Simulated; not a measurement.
Debugging a short molecular-dynamics run of NaI, space group Fm-3m (unnamed code through its Python package).

`POSCAR_nai`
```text
NaI
1.0
   0.00000000    3.23640000    3.23640000
   3.23640000    0.00000000    3.23640000
   3.23640000    3.23640000    0.00000000
Na I
1 1
Direct
   0.00000000    0.00000000    0.00000000
   0.50000000    0.50000000    0.50000000
```

Script `run_md.py`:
```python
'''A few tens of MD steps for NaI.'''

import json

import dft as az
from ase import Atoms
from ase.io import read
from ase.neighborlist import neighbor_list
import matplotlib.pyplot as plt
import numpy as np

atoms = read('POSCAR_nai', format='vasp')
system = az.Crystal.from_ase(atoms)

# a coarse mesh keeps each step cheap
calc = (
    system.supercell(2, 2, 1).calculation()
    .functional(az.Functional.LDA)
    .basis(16 * az.Ha)
    .kpoints(spacing=0.9)
    .occupations(az.OccupationsMethod.FIXED)
    .md('langevin', timestep=1.0, steps=20, friction=0.02, initial_velocities='maxwell_boltzmann', seed=547)
)
result = calc.run(events_out='events.ndjson')
with open('events.ndjson') as stream:
    events = [json.loads(line) for line in stream]
steps = [e['data'] for e in events if e['event'] == 'md_step']
report = result.report

for s in steps[::1]:
    print('%3d %7.1f fs  total %.4f eV  T %6.1f K' % (s['step'], s['time_fs'], s['lagrangian_ev'] + s['e_kin_ev'], s['temperature_k']))

temperature = np.array([s['temperature_k'] for s in steps])
print(f'mean temperature of the second half {temperature[len(steps) // 2 :].mean():.1f} K')

symbols = [site.symbol for site in result.lattice.sites]
pairs = np.concatenate([neighbor_list('d', Atoms(symbols, positions=s['positions_ang'], cell=result.lattice.cell_ang, pbc=True), 4.5) for s in steps[len(steps) // 2 :]])
counts, edges = np.histogram(pairs, bins=np.arange(0.5, 4.51, 0.25))
for low, count in zip(edges, counts / (len(symbols) * len(steps[len(steps) // 2 :]))):
    print(f'{low:4.2f}-{low + 0.25:4.2f} A  {count:6.2f} neighbours an atom')

time = [s['time_fs'] for s in steps]
fig, ax = plt.subplots(figsize=(5, 3))
ax.plot(time, [s['lagrangian_ev'] - steps[0]['lagrangian_ev'] for s in steps], label='potential')
ax.plot(time, [s['e_kin_ev'] for s in steps], label='kinetic')
ax.set(xlabel='time (fs)', ylabel='energy (eV)')
ax.legend()
fig.tight_layout()
fig.savefig('md.png', dpi=100)

with open('trajectory.xyz', 'w') as handle:
    for s in steps[::5]:
        handle.write(f'{len(s["positions_ang"])}\nt = {s["time_fs"]} fs\n')
        for site, xyz in zip(result.lattice.sites, s['positions_ang']):
            handle.write('{} {:.4f} {:.4f} {:.4f}\n'.format(site.symbol, *xyz))
```

Output of `python run_md.py`:
```text
Traceback (most recent call last):
  File "run_md.py", line 24, in <module>
    result = calc.run(events_out='events.ndjson')
  ...
dft.RefusalError: invalid value for `md.temperature`: is required — the nvt_* ensembles, npt_langevin and the maxwell_boltzmann velocity draw need a target temperature in K
```
(Library frames cut from the traceback.)

Why does it end like this?

The fault: temperature left out. The correction:

```diff
--- before
+++ after
@@ -21,3 +21,3 @@
     .occupations(az.OccupationsMethod.FIXED)
-    .md('langevin', timestep=1.0, steps=20, friction=0.02, initial_velocities='maxwell_boltzmann', seed=547)
+    .md('langevin', timestep=1.0, steps=20, temperature=800, friction=0.02, initial_velocities='maxwell_boltzmann', seed=547)
 )
```

The mended script runs so:

Running `python run_md.py` prints:
```text
DeckWarning: md: disabling space-group detection — thermal motion breaks the input geometry's symmetry, so no spatial operation reduces the k-mesh or symmetrises the density; time reversal is kept, so that k and −k are solved as one point where they differ and the mesh holds both, and exact exchange and, on two spinor components, a DFT+U term hold to it where the run has them: on two components no moment then forms, and a state that bears one, which a typed moment (crystal.atoms[].spin; refused [...]
  0     0.0 fs  total -35297.3486 eV  T  700.0 K
  1     1.0 fs  total -35297.3220 eV  T  725.5 K
  2     2.0 fs  total -35297.3796 eV  T  669.3 K
  3     3.0 fs  total -35297.3654 eV  T  682.2 K
  4     4.0 fs  total -35297.4083 eV  T  639.7 K
  5     5.0 fs  total -35297.4076 eV  T  639.1 K
  6     6.0 fs  total -35297.4321 eV  T  613.9 K
  7     7.0 fs  total -35297.4402 eV  T  604.2 K
  8     8.0 fs  total -35297.3678 eV  T  672.4 K
  9     9.0 fs  total -35297.4679 eV  T  573.5 K
 10    10.0 fs  total -35297.4759 eV  T  563.5 K
 11    11.0 fs  total -35297.4634 eV  T  573.1 K
 12    12.0 fs  total -35297.4729 eV  T  561.4 K
 13    13.0 fs  total -35297.5485 eV  T  485.5 K
 14    14.0 fs  total -35297.5139 eV  T  516.3 K
 15    15.0 fs  total -35297.4589 eV  T  566.5 K
 16    16.0 fs  total -35297.5097 eV  T  514.2 K
 17    17.0 fs  total -35297.4878 eV  T  532.1 K
 18    18.0 fs  total -35297.4856 eV  T  530.3 K
 19    19.0 fs  total -35297.3584 eV  T  648.6 K
 20    20.0 fs  total -35297.3841 eV  T  618.4 K
mean temperature of the second half 555.4 K
0.50-0.75 A    0.00 neighbours an atom
0.75-1.00 A    0.00 neighbours an atom
1.00-1.25 A    0.00 neighbours an atom
1.25-1.50 A    0.00 neighbours an atom
1.50-1.75 A    0.00 neighbours an atom
1.75-2.00 A    0.00 neighbours an atom
2.00-2.25 A    0.00 neighbours an atom
2.25-2.50 A    0.00 neighbours an atom
2.50-2.75 A    0.00 neighbours an atom
2.75-3.00 A    0.00 neighbours an atom
3.00-3.25 A    3.70 neighbours an atom
3.25-3.50 A    2.30 neighbours an atom
3.50-3.75 A    0.00 neighbours an atom
3.75-4.00 A    0.00 neighbours an atom
4.00-4.25 A    0.00 neighbours an atom
4.25-4.50 A    1.27 neighbours an atom
```
(Warnings from the package without file and line, shortened.)

It writes `trajectory.xyz`:
```text
8
t = 0.0 fs
Na 0.0000 0.0000 0.0000
I 3.2364 3.2364 3.2364
Na 3.2364 0.0000 3.2364
I 6.4728 3.2364 6.4728
Na 0.0000 3.2364 3.2364
I 3.2364 6.4728 6.4728
Na 3.2364 3.2364 6.4728
I 6.4728 6.4728 9.7092
8
t = 5.0 fs
Na -0.0422 -0.0080 0.0098
I 3.2424 3.2340 3.2243
Na 3.2414 -0.0249 3.2287
I 6.4790 3.2266 6.4536
Na -0.0620 3.2406 3.2520
I 3.2348 6.4785 6.4879
Na 3.2426 3.2636 6.4588
I 6.4721 6.4772 9.7230
8
t = 10.0 fs
Na -0.0864 -0.0151 0.0099
I 3.2453 3.2314 3.2050
Na 3.2333 -0.0592 3.2223
I 6.4846 3.2199 6.4432
Na -0.0987 3.2474 3.2641
I 3.2293 6.4801 6.5037
Na 3.2431 3.3016 6.4371
I 6.4742 6.4834 9.7376
8
t = 15.0 fs
Na -0.1152 -0.0244 0.0103
I 3.2482 3.2321 3.1838
Na 3.2365 -0.0909 3.2186
I 6.4924 3.2091 6.4338
Na -0.1244 3.2480 3.2924
I 3.2170 6.4851 6.5083
Na 3.2305 3.3166 6.4287
I 6.4810 6.4913 9.7543
8
t = 20.0 fs
Na -0.1393 -0.0359 0.0134
I 3.2573 3.2298 3.1675
Na 3.2466 -0.1197 3.1928
I 6.4964 3.1979 6.4306
Na -0.1464 3.2578 3.3294
I 3.1988 6.4902 6.5143
Na 3.2347 3.3323 6.4341
I 6.4879 6.4980 9.7702
```

Reading the output:
- Absolute energies stand on the zero of these potentials, so only differences at equal settings mean something. 
- The k-point mesh is coarse, and energy and stress weren't tested for convergence.
- The starting cell is as deposited in a crystallographic database; the results hold for this polymorph, which needn't be the stable one.
- A small cell, a coarse mesh and a very short run: it shows the set-up and gives no equilibrium averages.
- The whole script took 29 s on 1 thread of Arm Neoverse V1, with other jobs on the host, peak memory 0.59 GiB.
